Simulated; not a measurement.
TiNbC2 under changes of volume

One of the cells (10.814 Å³/atom); the others are scaled copies at fixed shape and fractional positions:

```
Nb Ti C
1.0
     1.56522    0.90368    5.09669
    -1.56522    0.90368    5.09669
     0.00000   -1.80736    5.09669
Nb Ti C
1 1 2
Direct
  0.00000 0.00000 0.00000
  0.50000 0.50000 0.50000
  0.24757 0.24757 0.24757
  0.75243 0.75243 0.75243
```

The cell comes from a database or a generator and needn't be the stable form of this composition.

```yaml
Program: an electronic-structure code
Functional: PBEsol
Potentials_or_basis: all-electron LAPW, scalar-relativistic
Cutoff: 305 eV (chosen from the basis error)
Basis_error_allowed: 0.001 eV/atom
k_mesh: 10 × 10 × 10
Occupations: fermi-dirac, width 0.05 eV
Spin: no spin polarisation
```

```tsv
volume (Å³/atom)	energy over the lowest point (meV/atom)	pressure (GPa)	largest force (eV/Å)
10.165	7.72	9.2	0.021
10.381	0.00	2.4	0.089
10.597	0.91	-3.6	0.151
10.814	?	?	?
11.030	25.23	-14.0	0.260
11.246	47.15	-18.4	0.308
11.462	74.71	-22.3	0.352
```

Question: What does the run at 10.814 Å³/atom give?

Answer: Energy over the lowest point 9.58 meV/atom; pressure -9.1 GPa; largest force 0.208 eV/Å.

Worked out: A Birch-Murnaghan fit of order 3 (a polynomial in V^(-2/3)) to the other rows has its minimum at 10.46 Å³/atom with B0 = V·E''(V) = 297 GPa and B' = 4.1 at fixed shape and positions, which overstates the stiffness. It gives 9.60 meV/atom at 10.814 Å³/atom, against the run's 9.58, and -dE/dV = -9.1 GPa, against -9.1.

Energies are extrapolated to zero smearing.

The runs don't all hold the same shells in valence.

Run times: 7 timed runs behind this (PBEsol single point; inputs of 4 atoms) took 28 to 30 s of wall time each (median 30 s), on 2 threads of Arm Neoverse V2. Launch command: `dft run input.yaml --threads 2 --pin off --max-ram 8192MiB --backend cpu --events-out ev --progress --plain --runs-dir out`. The hosts were shared with other jobs. The program was a development build.
